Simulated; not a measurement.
# Ir: energy over volume and magnetic moment

Aim: map the energy of Ir (P6_3/mmc, No. 194; 2 atoms in the cell) over two coordinates, and find its wells, ridges and stiffness.

This is Ir in the hcp structure; at room conditions it is fcc.

Computed with an electronic-structure code (DFT LDA, scalar-relativistic, plane waves, PAW, unless a step's input says otherwise).

19 further runs of the same task are left out: 19 set aside as unsound or not needed.

### 1 Starting point

The structure is hexagonal, space group P6_3/mmc (No. 194). Conventional cell: a = 2.751 Å, b = 2.751 Å, c = 4.462 Å, α = 90.00°, β = 90.00°, γ = 120.00°. Ir (site symmetry -6m2) has 12 Ir at 2.74 to 2.75 Å as nearest neighbours.

As a file:

```xyz
2
Lattice="2.7514 0.0000 0.0000 -1.3757 2.3828 0.0000 0.0000 0.0000 4.4623" Properties=species:S:1:pos:R:3 pbc="T T T"
Ir    1.3757    0.7943    3.3467
Ir    0.0000    1.5885    1.1156
```

The structure comes from the Materials Project (structure only).

### 2 Probe: one point at the start

File input.yaml:

```yaml
crystal:
  lattice:
    - [2.7513778946, 0.0, 0.0]
    - [-1.3756889473, 2.3827631521, 0.0]
    - [0.0, 0.0, 4.46229]
  atoms:
    - { symbol: Ir, position: [0.66666667, 0.33333333, 0.75] }
    - { symbol: Ir, position: [0.33333333, 0.66666667, 0.25] }
basis:
  ecutwfc: 420
kpoints:
  mp_grid: { grid: [9, 9, 4] }
hamiltonian:
  xc: lda
  pseudopotentials: { kind: paw, paw: { folder: soft_1 } }
scf:
  occupations: { method: gaussian, width: 0.1 }
output:
  forces: true
  stress: true
  eigenvalues: true
```

Command:

```console
$ dft run input.yaml --threads 2 --pin off --max-ram 4096MiB --backend cpu --events-out ev --progress --plain --runs-dir out
```

Output, shortened:

```text
Warning: <dir> the record states the generating functional pbe (its physics header spells it `PBE`), which answers neither for hamiltonian.xc's functional nor for the lda family's — results may be inconsistent (PPs are generated against a specific XC)
Warning: RAYON_NUM_THREADS=2 ignored (pool sized by the plan → 2); use --threads N
[...]
Pseudopotentials: kind: paw
Pseudopotential: Ir, paw, valence charge 17, recommended cutoff 420 eV (normal), <dir>
Functional definition: SPW92
[...]
Crystal: 2 atoms, lattice volume = 29.254 Å³
Basis set: ecut = 420 eV, 573 PW (Γ)
Bands: 21, of which v1, the nominal top of the filled ones, is band 17 counted from 1 (16 counted from 0)
Symmetry: 24 space group operations
Space group: P63/mmc (ITA 194), of the structure as read, at distance tolerance 3.1e-5 Å
k-points: 36 of 324
[...]
SCF iter   1: F=—  HF=-23329.099965 eV  |F-HF|=—  |Δ(HF+E_count)|=         —  Δρ=4.34e-2  dr2=5.02e-1  ethr=3.10e-3  ⟨swp⟩=4.4  Hψ=2926  notcnv=0
[...]
SCF iter   6: F=-23328.914719 eV  HF=-23328.914719 eV  |F-HF|=9.24e-10  |Δ(HF+E_count)|=   2.75e-8  Δρ=3.32e-6  dr2=1.47e-9  ethr=2.55e-10  ⟨swp⟩=3.3  Hψ=2754  notcnv=0
[...]
SCF converged after 6 iterations
Free energy (F): -23328.914719 eV
[...]
E sigma→0 (E₀):  -23328.911430 eV
Entropy (-TS):   -0.006578 eV (-3.289 meV/atom)
Fermi energy:    24.403069 eV
[...]
--- Forces (eV/Å), atoms counted from 1 ---
  atom   1  Ir     0.00000000    -0.00000000     0.00000000
  atom   2  Ir     0.00000000     0.00000000     0.00000000
[...]
--- Stress (GPa, compression-positive) ---
      -18.413581       0.000000       0.000000
       -0.000000     -18.413581       0.000000
        0.000000       0.000000     -18.700547
  P = ⅓ Tr σ = -18.5092 GPa (-185.092 kbar)
--- Band table (eV; the first three rows and the last of 36) ---
[... band rows left out ...]
[...]
```

It took 1.2 s on 2 threads of Arm Neoverse N1, shared host; peak memory 0.27 GiB.

Read-out: pressure -18.5 GPa, largest force 0.00 eV/Å, gap on this mesh none (metal). With stress or forces this large, a rough relaxation on a coarse mesh goes ahead of the careful one.

### 3 A loose first relaxation

Changes to input.yaml since step 2:

```diff
@@ -21 +21,6 @@
   eigenvalues: true
+relax:
+  adjacent_minimum: "off"
+  f_tol: 0.05
+  max_steps: 80
+  cell: { stress_tol: 0.5 }
```

Command:

```console
$ dft run input.yaml --threads 2 --pin off --max-ram 4096MiB --backend cpu --events-out ev --progress --plain --runs-dir out
```

Output:

```text
Warning: <dir> the record states the generating functional pbe (its physics header spells it `PBE`), which answers neither for hamiltonian.xc's functional nor for the lda family's — results may be inconsistent (PPs are generated against a specific XC)
Warning: RAYON_NUM_THREADS=2 ignored (pool sized by the plan → 2); use --threads N
Engine: dft, aarch64-unknown-linux-gnu
Pseudopotentials: kind: paw
Pseudopotential: Ir, paw, valence charge 17, recommended cutoff 420 eV (normal), <dir>
Functional definition: SPW92
  exchange = slater_x
  correlation = pw_c
Crystal: 2 atoms, lattice volume = 29.254 Å³
Basis set: ecut = 420 eV, 573 PW (Γ)
Bands: 21, of which v1, the nominal top of the filled ones, is band 17 counted from 1 (16 counted from 0)
Symmetry: 24 space group operations
Space group: P63/mmc (ITA 194), of the structure as read, at distance tolerance 3.1e-5 Å
k-points: 36 of 324
Non-local potential: Ir, projectors of the file, l = 0: 3, l = 1: 2, l = 2: 2, l = 3: 1
PAW form: soft (Blöchl's): semilocal exchange-correlation on the pseudo side does not see the compensation charge
PAW frozen core: Ir, regenerated for the run's functional, and the local potential with it (the file was generated under x = pbe(κ = 0.804, μ = 0.2195149727645171), c = pbe(β = 0.06672455060314922))
PAW one-centre angular grid: Ir, 590 points (default); XC on 64 Gauss nodes
Initial density: superposition of atomic densities (chi_scale 0.1, normalization cell)
Initial wavefunctions: pseudopotential atomic-orbital guess
Functional: x = slater, c = lda
SCF iter   1: F=—  HF=-23329.099965 eV  |F-HF|=—  |Δ(HF+E_count)|=         —  Δρ=4.34e-2  dr2=5.02e-1  ethr=3.10e-3  ⟨swp⟩=4.4  Hψ=2926  notcnv=0
preconditioner: auto → none  [insulator: Δε(μ)=0.147 eV  Ē_g=7.820 eV  σ=0.100 eV  W_gap=0.68  n_scr=8 (ndim 8)  ℏωp=29.1 eV  f_vac=0.000  D(μ)=1.42/eV (n_scr^D=10)  ε∞_Penn≈14.9]
SCF iter   2: F=—  HF=-23328.922570 eV  |F-HF|=—  |Δ(HF+E_count)|=   1.77e-1  Δρ=1.22e-2  dr2=1.97e-2  ethr=1.48e-3  ⟨swp⟩=2.2  Hψ=1418  notcnv=0  defer=11
SCF iter   3: F=—  HF=-23328.915425 eV  |F-HF|=—  |Δ(HF+E_count)|=   7.14e-3  Δρ=4.05e-3  dr2=1.60e-3  ethr=5.78e-5  ⟨swp⟩=2.1  Hψ=914  notcnv=0  defer=11
SCF iter   4: F=—  HF=-23328.914719 eV  |F-HF|=—  |Δ(HF+E_count)|=   7.06e-4  Δρ=1.63e-4  dr2=1.91e-6  ethr=4.70e-6  ⟨swp⟩=1.1  Hψ=780  notcnv=0  defer=11
SCF iter   5: F=—  HF=-23328.914719 eV  |F-HF|=—  |Δ(HF+E_count)|=   4.20e-7  Δρ=3.32e-5  dr2=8.67e-8  ethr=5.62e-9  ⟨swp⟩=2.1  Hψ=1365  notcnv=0  defer=11
SCF iter   6: F=-23328.914719 eV  HF=-23328.914719 eV  |F-HF|=9.24e-10  |Δ(HF+E_count)|=   2.75e-8  Δρ=3.32e-6  dr2=1.47e-9  ethr=2.55e-10  ⟨swp⟩=3.3  Hψ=2754  notcnv=0
SCF 1 converged in 6 iterations: F = -23328.914719 eV  dr2 = 1.47e-9
relax step   1: F+E_penalty+E_count = -23328.91471922 eV  Δ(F+E_penalty+E_count) = +0.000e0 eV  max|allowed force component| = 6.939e-17 eV/Å  Δτ_max = 0.0000 Å  P = -18.509 GPa  Ω = 29.254 Å³  (6 SCF iters, dr2 threshold 1.00e-7 eV, accepted)
Crystal: 2 atoms, lattice volume = 25.204 Å³
Basis set: ecut = 420 eV, 525 PW (Γ)
Initial density: handed on by an earlier stage of this run
Initial wavefunctions: those handed on with the density
iter 1 solved again at ethr=1.02e-5 eV; its pass at ethr=3.10e-3 eV (dr2=3.47e-3 eV) is discarded
SCF iter   1: F=—  HF=-23328.647866 eV  |F-HF|=—  |Δ(HF+E_count)|=         —  Δρ=5.42e-3  dr2=3.45e-3  ethr=1.02e-5  ⟨swp⟩=1.7  Hψ=4645  notcnv=0
preconditioner: auto → none  [insulator: Δε(μ)=0.179 eV  Ē_g=9.316 eV  σ=0.100 eV  W_gap=0.69  n_scr=8 (ndim 8)  ℏωp=31.4 eV  f_vac=0.000  D(μ)=0.81/eV (n_scr^D=2)  ε∞_Penn≈12.3]
SCF iter   2: F=—  HF=-23328.647931 eV  |F-HF|=—  |Δ(HF+E_count)|=   6.44e-5  Δρ=2.42e-3  dr2=4.84e-4  ethr=1.01e-5  ⟨swp⟩=2.3  Hψ=1019  notcnv=0
SCF iter   3: F=—  HF=-23328.648128 eV  |F-HF|=—  |Δ(HF+E_count)|=   1.97e-4  Δρ=3.46e-4  dr2=1.85e-5  ethr=1.42e-6  ⟨swp⟩=1.9  Hψ=1191  notcnv=0
SCF iter   4: F=—  HF=-23328.648133 eV  |F-HF|=—  |Δ(HF+E_count)|=   5.52e-6  Δρ=3.51e-5  dr2=1.16e-7  ethr=5.44e-8  ⟨swp⟩=2.0  Hψ=1074  notcnv=0
iter 5 did not close the SCF: its close was put off for the readings that it lacked (scf_convergence_deferred on its scf_iter line)
SCF iter   5: F=-23328.648133 eV  HF=-23328.648133 eV  |F-HF|=4.91e-10  |Δ(HF+E_count)|=   7.25e-8  Δρ=4.08e-6  dr2=2.46e-9  ethr=3.42e-10  ⟨swp⟩=2.8  Hψ=1371  notcnv=0
SCF iter   6: F=-23328.648133 eV  HF=-23328.648133 eV  |F-HF|=1.46e-11  |Δ(HF+E_count)|=  3.27e-11  Δρ=5.00e-7  dr2=3.22e-11  ethr=7.25e-12  ⟨swp⟩=1.3  Hψ=2120  notcnv=0
SCF 2 converged in 6 iterations: F = -23328.648133 eV  dr2 = 3.22e-11
relax step   2: F+E_penalty+E_count = -23328.64813340 eV  Δ(F+E_penalty+E_count) = +2.666e-1 eV  max|allowed force component| = 7.401e-17 eV/Å  Δτ_max = 0.0000 Å  P = +49.508 GPa  Ω = 25.204 Å³  energy of the carried Pulay correction = +1.379e-3 eV  (6 SCF iters, dr2 threshold 2.00e-7 eV, rejected (line search))
Crystal: 2 atoms, lattice volume = 28.029 Å³
Basis set: ecut = 420 eV, 549 PW (Γ)
iter 1 solved again at ethr=5.21e-6 eV; its pass at ethr=3.10e-3 eV (dr2=1.77e-3 eV) is discarded
SCF iter   1: F=—  HF=-23329.002622 eV  |F-HF|=—  |Δ(HF+E_count)|=         —  Δρ=3.75e-3  dr2=1.79e-3  ethr=5.21e-6  ⟨swp⟩=2.5  Hψ=4584  notcnv=0
preconditioner: auto → none  [insulator: Δε(μ)=0.152 eV  Ē_g=8.174 eV  σ=0.100 eV  W_gap=0.67  n_scr=8 (ndim 8)  ℏωp=29.8 eV  f_vac=0.000  D(μ)=1.16/eV (n_scr^D=8)  ε∞_Penn≈14.3]
SCF iter   2: F=—  HF=-23329.002763 eV  |F-HF|=—  |Δ(HF+E_count)|=   1.41e-4  Δρ=1.74e-3  dr2=2.94e-4  ethr=5.21e-6  ⟨swp⟩=2.2  Hψ=1002  notcnv=0
SCF iter   3: F=—  HF=-23329.002893 eV  |F-HF|=—  |Δ(HF+E_count)|=   1.30e-4  Δρ=2.36e-4  dr2=1.21e-5  ethr=8.65e-7  ⟨swp⟩=2.0  Hψ=1203  notcnv=0
SCF iter   4: F=—  HF=-23329.002883 eV  |F-HF|=—  |Δ(HF+E_count)|=   1.02e-5  Δρ=2.80e-5  dr2=7.26e-8  ethr=3.57e-8  ⟨swp⟩=2.1  Hψ=1125  notcnv=0
SCF iter   5: F=—  HF=-23329.002886 eV  |F-HF|=—  |Δ(HF+E_count)|=   3.26e-6  Δρ=3.52e-6  dr2=2.13e-9  ethr=2.14e-10  ⟨swp⟩=2.7  Hψ=1416  notcnv=0
SCF iter   6: F=-23329.002886 eV  HF=-23329.002886 eV  |F-HF|=3.64e-11  |Δ(HF+E_count)|=  2.11e-10  Δρ=4.84e-7  dr2=3.66e-11  ethr=5.88e-12  ⟨swp⟩=4.0  Hψ=2437  notcnv=0
SCF 3 converged in 6 iterations: F = -23329.002886 eV  dr2 = 3.66e-11
relax step   3: F+E_penalty+E_count = -23329.00288577 eV  Δ(F+E_penalty+E_count) = -8.817e-2 eV  max|allowed force component| = 7.401e-17 eV/Å  Δτ_max = 0.0000 Å  P = -3.785 GPa  Ω = 28.029 Å³  energy of the carried Pulay correction = +3.965e-4 eV  (6 SCF iters, accepted)
Crystal: 2 atoms, lattice volume = 27.766 Å³
iter 1 solved again at ethr=4.86e-8 eV; its pass at ethr=3.10e-3 eV (dr2=1.65e-5 eV) is discarded
SCF iter   1: F=—  HF=-23329.006175 eV  |F-HF|=—  |Δ(HF+E_count)|=         —  Δρ=3.68e-4  dr2=2.19e-5  ethr=4.86e-8  ⟨swp⟩=3.0  Hψ=4365  notcnv=0
preconditioner: auto → none  [insulator: Δε(μ)=0.153 eV  Ē_g=8.273 eV  σ=0.100 eV  W_gap=0.67  n_scr=8 (ndim 8)  ℏωp=29.9 eV  f_vac=0.000  D(μ)=1.11/eV (n_scr^D=8)  ε∞_Penn≈14.1]
SCF iter   2: F=—  HF=-23329.006172 eV  |F-HF|=—  |Δ(HF+E_count)|=   2.69e-6  Δρ=1.55e-4  dr2=2.40e-6  ethr=4.86e-8  ⟨swp⟩=2.0  Hψ=1058  notcnv=0
iter 3 did not close the SCF: its close was put off for the readings that it lacked (scf_convergence_deferred on its scf_iter line)
SCF iter   3: F=-23329.006173 eV  HF=-23329.006173 eV  |F-HF|=1.44e-8  |Δ(HF+E_count)|=   5.55e-7  Δρ=2.84e-5  dr2=9.96e-8  ethr=7.06e-9  ⟨swp⟩=1.3  Hψ=849  notcnv=0
iter 4 did not close the SCF: its close was put off for the readings that it lacked (scf_convergence_deferred on its scf_iter line)
SCF iter   4: F=-23329.006173 eV  HF=-23329.006173 eV  |F-HF|=2.15e-10  |Δ(HF+E_count)|=   3.29e-8  Δρ=2.52e-6  dr2=6.22e-10  ethr=2.93e-10  ⟨swp⟩=2.0  Hψ=1069  notcnv=0
iter 5 did not close the SCF: its close was put off for the readings that it lacked (scf_convergence_deferred on its scf_iter line)
SCF iter   5: F=-23329.006173 eV  HF=-23329.006173 eV  |F-HF|=3.64e-12  |Δ(HF+E_count)|=  3.24e-10  Δρ=3.00e-7  dr2=7.12e-12  ethr=1.83e-12  ⟨swp⟩=2.7  Hψ=1343  notcnv=0
SCF iter   6: F=-23329.006173 eV  HF=-23329.006173 eV  |F-HF|=3.64e-12  |Δ(HF+E_count)|=  3.64e-12  Δρ=4.85e-8  dr2=3.66e-13  ethr=1.00e-12  ⟨swp⟩=1.0  Hψ=1656  notcnv=0
SCF 4 converged in 6 iterations: F = -23329.006173 eV  dr2 = 3.66e-13
relax step   4: F+E_penalty+E_count = -23329.00617271 eV  Δ(F+E_penalty+E_count) = -3.287e-3 eV  max|allowed force component| = 6.476e-17 eV/Å  Δτ_max = 0.0000 Å  P = -0.075 GPa  Ω = 27.766 Å³  energy of the carried Pulay correction = +4.839e-4 eV  (6 SCF iters, dr2 threshold 2.00e-7 eV, accepted)
Initial wavefunctions: pseudopotential atomic-orbital guess (no wavefunctions were taken with the density)
iter 1 solved again at ethr=7.05e-9 eV; its pass at ethr=3.10e-3 eV (dr2=2.40e-6 eV) is discarded
SCF iter   1: F=—  HF=-23329.005636 eV  |F-HF|=—  |Δ(HF+E_count)|=         —  Δρ=1.02e-4  dr2=4.76e-7  ethr=7.05e-9  ⟨swp⟩=3.8  Hψ=5432  notcnv=0
SCF iter   2: F=—  HF=-23329.005636 eV  |F-HF|=—  |Δ(HF+E_count)|=   2.71e-7  Δρ=4.74e-5  dr2=9.00e-8  ethr=1.40e-9  ⟨swp⟩=2.0  Hψ=1314  notcnv=0
iter 3 did not close the SCF: its close was put off for the readings that it lacked (scf_convergence_deferred on its scf_iter line)
SCF iter   3: F=-23329.005636 eV  HF=-23329.005636 eV  |F-HF|=1.86e-10  |Δ(HF+E_count)|=   1.46e-8  Δρ=4.85e-6  dr2=1.65e-9  ethr=2.65e-10  ⟨swp⟩=2.3  Hψ=1214  notcnv=0
iter 4 did not close the SCF: its close was put off for the readings that it lacked (scf_convergence_deferred on its scf_iter line)
SCF iter   4: F=-23329.005636 eV  HF=-23329.005636 eV  |F-HF|=2.18e-11  |Δ(HF+E_count)|=  2.00e-10  Δρ=9.24e-7  dr2=3.91e-11  ethr=4.84e-12  ⟨swp⟩=2.6  Hψ=1373  notcnv=0
iter 5 did not close the SCF: its close was put off for the readings that it lacked (scf_convergence_deferred on its scf_iter line)
SCF iter   5: F=-23329.005636 eV  HF=-23329.005636 eV  |F-HF|=0.00e0  |Δ(HF+E_count)|=  2.91e-11  Δρ=3.38e-8  dr2=1.46e-13  ethr=1.00e-12  ⟨swp⟩=1.0  Hψ=756  notcnv=0
SCF iter   6: F=-23329.005636 eV  HF=-23329.005636 eV  |F-HF|=1.46e-11  |Δ(HF+E_count)|=  7.28e-12  Δρ=4.13e-9  dr2=2.58e-15  ethr=1.00e-12  ⟨swp⟩=1.0  Hψ=1656  notcnv=0
SCF 5 converged in 6 iterations: F = -23329.005636 eV  dr2 = 2.58e-15
relax step   5: F+E_penalty+E_count = -23329.00563606 eV  Δ(F+E_penalty+E_count) = +5.367e-4 eV  max|allowed force component| = 7.401e-17 eV/Å  Δτ_max = 0.0000 Å  P = -0.063 GPa  Ω = 27.766 Å³  stress off target by 7.68e-2 GPa  SCF on the basis re-selected at this cell (its energy is not comparable with the rows above)  (6 SCF iters)
basis re-selected at this cell: Δ(F+E_penalty+E_count) = +5.367e-4 eV, ΔP = +0.012 GPa vs the last step (what re-selecting the basis moved, of the pressure what is left beyond the Pulay correction that the steps carried, after the strain that the cell walked since its last selection, with what the two solves' SCF thresholds leave and, on support functions, any second-order correction that the steps lacked; it is no measure of the basis error at this ecutwfc). This SCF's stress stands 7.68e-2 GPa from its target on what of the cell is left free (relax.cell.stress_tol is 5.00e-1 GPa) and its largest allowed force component is 7.40e-17 eV/Å (relax.f_tol is 5.00e-2 eV/Å): within both
SCF converged after 6 iterations
Free energy (F): -23329.005636 eV
Harris-Foulkes:  -23329.005636 eV  (|F-HF|=1.46e-11)
Internal energy: -23329.000081 eV  (E = F + TS)
E sigma→0 (E₀):  -23329.002858 eV
Entropy (-TS):   -0.005555 eV (-2.778 meV/atom)
Fermi energy:    26.087974 eV
--- Per-component energies (eV) ---
  E_band       = -159.838919
  E_kinetic    = 1083.486647
  E_local      = -2167.913415  (includes V_loc(G=0)·N_el)
  E_nonlocal   = 393.941898
  E_hartree    = 809.404258
  E_xc         = -459.512511
  E_vxc        = -514.957811  (∫ρ·V_xc dr)
  E_paw        = -17988.391537  (= ΣΔE_a)
  E_vpaw       = -573.205423  (= ΣTr[D̂ρ^β])
  E_aug_tail   = 0.000671  (compensation charges beyond the density's cutoff)
  E_ewald      = -5000.839458
  E_core_change = 0.823366  (= ΣΔE_core)
  E_smearing   = -0.005555  (= −TS)
  E_closure    = 0.000000  (closes the sum)
  Σ components = -23329.005636   (vs F -23329.005636, Δ=0.00e0)
--- Forces (eV/Å), atoms counted from 1 ---
  atom   1  Ir    -0.00000000     0.00000000     0.00000000
  atom   2  Ir     0.00000000    -0.00000000    -0.00000000
  max |Σ_I F_I| component: 1.85e-17 eV/Å
--- Stress (GPa, compression-positive) ---
       -0.055407       0.000000      -0.000000
        0.000000      -0.055407      -0.000000
       -0.000000      -0.000000      -0.076756
  P = ⅓ Tr σ = -0.0625 GPa (-0.625 kbar)
--- Band table (eV; the first three rows and the last of 36) ---
  k-point 0: bands = ["-66.9881", "-66.9142", "-24.1723", "-23.4286", "-23.4286", "-23.3117", "-23.3052", "-23.3052", "14.6992", "17.7542", "22.0828", "22.1938", "22.1938", "22.8767", "22.8767", "23.7166", "23.7166", "25.3133", "26.4699", "26.4699", "33.3729"]
  k-point 1: bands = ["-66.9773", "-66.9250", "-24.0510", "-23.4427", "-23.4106", "-23.4106", "-23.3234", "-23.3234", "15.3987", "17.7563", "21.7857", "21.9964", "21.9964", "22.5491", "22.5491", "23.3346", "24.4663", "24.4663", "26.3943", "26.3943", "36.3875"]
  k-point 2: bands = ["-66.9512", "-66.9512", "-23.7517", "-23.7517", "-23.3671", "-23.3671", "-23.3671", "-23.3671", "16.9836", "16.9836", "21.6017", "21.6017", "22.0717", "22.0717", "22.0717", "22.0717", "25.6998", "25.6998", "25.6998", "25.6998", "39.3678"]
  k-point 35: bands = ["-66.8990", "-66.8990", "-23.9897", "-23.9897", "-23.8097", "-23.8097", "-23.4693", "-23.4693", "19.6464", "19.6464", "20.5384", "20.5384", "21.9006", "21.9006", "23.6761", "23.6761", "26.5007", "26.5007", "33.4767", "33.4767", "34.1002"]
--- Relaxed structure (4 steps of the walk, 3 accepted, 1 SCFs on fresh bases) ---
  F+E_penalty+E_count = -23329.00563606 eV   max|allowed force component| = 7.401e-17 eV/Å   (the final SCF, on the basis selected at the relaxed cell)
  cell:  # Å, volume = 27.7656 Å³
    - [2.7033621813234374, 7.165555280714361e-36, 0.0]
    - [-1.3516810906617187, 2.341180324656211, 0.0]
    - [0.0, 0.0, 4.386998219440743]
  atoms:
    - { symbol: Ir, position: [0.6666666666666666, 0.3333333333333333, 0.7500000000000001] }
    - { symbol: Ir, position: [0.3333333333333333, 0.6666666666666666, 0.25000000000000006] }
```

Wall time 6.1 s (2 threads of Arm Neoverse N1, shared host); peak memory 0.28 GiB.

Step by step:

| step | E - E(step 1) (eV/cell) | largest force component (eV/Å) | pressure (GPa) | volume (Å³) |
| --- | --- | --- | --- | --- |
| 1 | 0.0000 | 0.0000 | -18.51 | 29.25 |
| 2 | 0.2666 | 0.0000 | 49.51 | 25.20 |
| 3 | -0.0882 | 0.0000 | -3.78 | 28.03 |
| 4 | -0.0915 | 0.0000 | -0.07 | 27.77 |
| 5 | -0.0909 | 0.0000 | -0.06 | 27.77 |

Step 1 is the start. Step 5 repeats the geometry before it on a plane-wave basis chosen anew for that cell, so its energy need not be comparable with the rows above. Step 2 was tried and not accepted.

|  | before | after | change |
| --- | --- | --- | --- |
| a (Å) | 2.751 | 2.703 | -1.7 % |
| b (Å) | 2.751 | 2.703 | -1.7 % |
| c (Å) | 4.462 | 4.387 | -1.7 % |
| volume (Å³/atom) | 14.63 | 13.88 | -5.1 % |
| shortest distance (Å) | 2.739 | 2.692 | -1.7 % |
| space group (0.01 Å) | P6_3/mmc | P6_3/mmc | same |

Forces and stress were held to the start's 24 operations: a distortion of lower symmetry was not tested.

(Continued in part 2 of 3.)
